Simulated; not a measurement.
# V: substituted relatives, part 2 of 4

Aim: put other elements on the sites of V (V → Bi; V → Al), relax each crystal within the symmetry of the start, and see how size, gap and stability follow.

DFT PBE, scalar-relativistic, plane waves, PAW.

### 5 Relaxing cell and atoms (Bi)

File input.yaml:

```yaml
crystal:
  lattice:
    - [-1.9915584384, 1.9915584384, 1.9915584384]
    - [1.9915584384, -1.9915584384, 1.9915584384]
    - [1.9915584384, 1.9915584384, -1.9915584384]
  atoms:
    - { symbol: Bi, position: [0.0, 0.0, 0.0] }
basis:
  ecutwfc: 420
kpoints:
  mp_grid: { grid: [14, 14, 14] }
hamiltonian:
  xc: pbe
scf:
  occupations: { method: gaussian, width: 0.1 }
output:
  forces: true
  stress: true
  eigenvalues: true
relax:
  adjacent_minimum: "off"
  f_tol: 0.01
  max_steps: 60
  cell: { stress_tol: 0.1 }
```

Launch:

```console
dft run input.yaml --threads 1 --pin off --max-ram 2560MiB --backend cpu --events-out ev --progress --plain --runs-dir out
```

Output, cut to the lines that bear on the results:

```text
Warning: RAYON_NUM_THREADS=1 ignored (pool sized by the plan → 1); use --threads N
[...]
Pseudopotentials: kind: paw
Pseudopotential: Bi, paw, valence charge 15, recommended cutoff 420 eV (normal), Bi.paw
Functional definition: PBE
[...]
Crystal: 1 atoms, lattice volume = 31.597 Å³
Basis set: ecut = 420 eV, 627 PW (Γ), exchange–correlation on 48×48×48 points (8 copies of the dense FFT grid, shifted against one another)
[...]
--- Relaxed structure (2 steps of the walk, 2 accepted, 1 SCFs on fresh bases) ---
  F+E_penalty+E_count = -12396.41524683 eV   max|allowed force component| = 0.000e0 eV/Å   (the final SCF, on the basis selected at the relaxed cell)
  cell:  # Å, volume = 31.5242 Å³
    - [-1.9900370585144251, 1.9900370585144251, 1.9900370585144251]
    - [1.9900370585144251, -1.9900370585144251, 1.9900370585144251]
    - [1.9900370585144251, 1.9900370585144251, -1.9900370585144251]
  atoms:
    - { symbol: Bi, position: [0.0, 0.0, 0.0] }
```

Wall time 6.9 s (1 thread of Arm Neoverse V1, shared host); peak memory 0.32 GiB.

Step by step:

| step | energy from step 1 (eV/cell) | largest force component (eV/Å) | pressure (GPa) | volume (Å³) |
| --- | --- | --- | --- | --- |
| 1 | 0.0000 | 0.0000 | -0.10 | 31.60 |
| 2 | 0.0000 | 0.0000 | 0.02 | 31.52 |
| 3 | 0.0000 | 0.0000 | 0.02 | 31.52 |

Step 1 is the start. Step 3 repeats the geometry before it on a plane-wave basis chosen anew for that cell, so its energy need not be comparable with the rows above.

Lengths and angles in the start's conventional setting:

|  | before | after | change |
| --- | --- | --- | --- |
| a (Å) | 3.983 | 3.980 | -0.1 % |
| b (Å) | 3.983 | 3.980 | -0.1 % |
| c (Å) | 3.983 | 3.980 | -0.1 % |
| volume (Å³/atom) | 31.60 | 31.52 | -0.2 % |
| shortest distance (Å) | 3.449 | 3.447 | -0.1 % |
| space group (0.01 Å) | Im-3m | Im-3m | same |

Forces and stress were held to the start's 48 operations: a distortion of lower symmetry was not tested.

### 6 The substitution V → Al

The start of Al: fractional positions of relaxed V, cell scaled by 0.853, a guess from tabulated radii.

### 7 A first look at the start (Al)

File input.yaml:

```yaml
crystal:
  lattice:
    - [-1.2788759204, 1.2788759204, 1.2788759204]
    - [1.2788759204, -1.2788759204, 1.2788759204]
    - [1.2788759204, 1.2788759204, -1.2788759204]
  atoms:
    - { symbol: Al, position: [0.0, 0.0, 0.0] }
basis:
  ecutwfc: 420
kpoints:
  mp_grid: { grid: [10, 10, 10] }
hamiltonian:
  xc: pbe
scf:
  occupations: { method: gaussian, width: 0.1 }
output:
  forces: true
  stress: true
  eigenvalues: true
```

Launch:

```console
dft run input.yaml --threads 1 --pin off --max-ram 2560MiB --backend cpu --events-out ev --progress --plain --runs-dir out
```

Output, cut to the lines that bear on the results:

```text
[...]
SCF converged after 6 iterations
Free energy (F): -534.319544 eV
[...]
E sigma→0 (E₀):  -534.318440 eV
Entropy (-TS):   -0.002209 eV (-2.209 meV/atom)
Fermi energy:    16.964391 eV
[...]
--- Forces (eV/Å), atoms counted from 1 ---
  atom   1  Al    -0.00000000     0.00000000     0.00000000
[...]
--- Stress (GPa, compression-positive) ---
      210.336092       0.000000       0.000000
       -0.000000     210.336092      -0.000000
        0.000000       0.000000     210.336092
  P = ⅓ Tr σ = 210.3361 GPa (2103.361 kbar)
--- Band table (eV; the first three rows and the last of 47) ---
  k-point 0: bands = ["0.6454", "35.2222", "35.2222", "35.2222", "39.6333", "39.6333"]
[...]
```

Run time: 0.47 s. Hardware: 1 thread of Arm Neoverse V1, shared host; peak memory 0.23 GiB.

From the probe: pressure 210.3 GPa, largest force 0.00 eV/Å, gap on this mesh none (metal). With stress or forces this large, a rough relaxation on a coarse mesh goes ahead of the careful one.

(Part 2 of 4 ends here.)
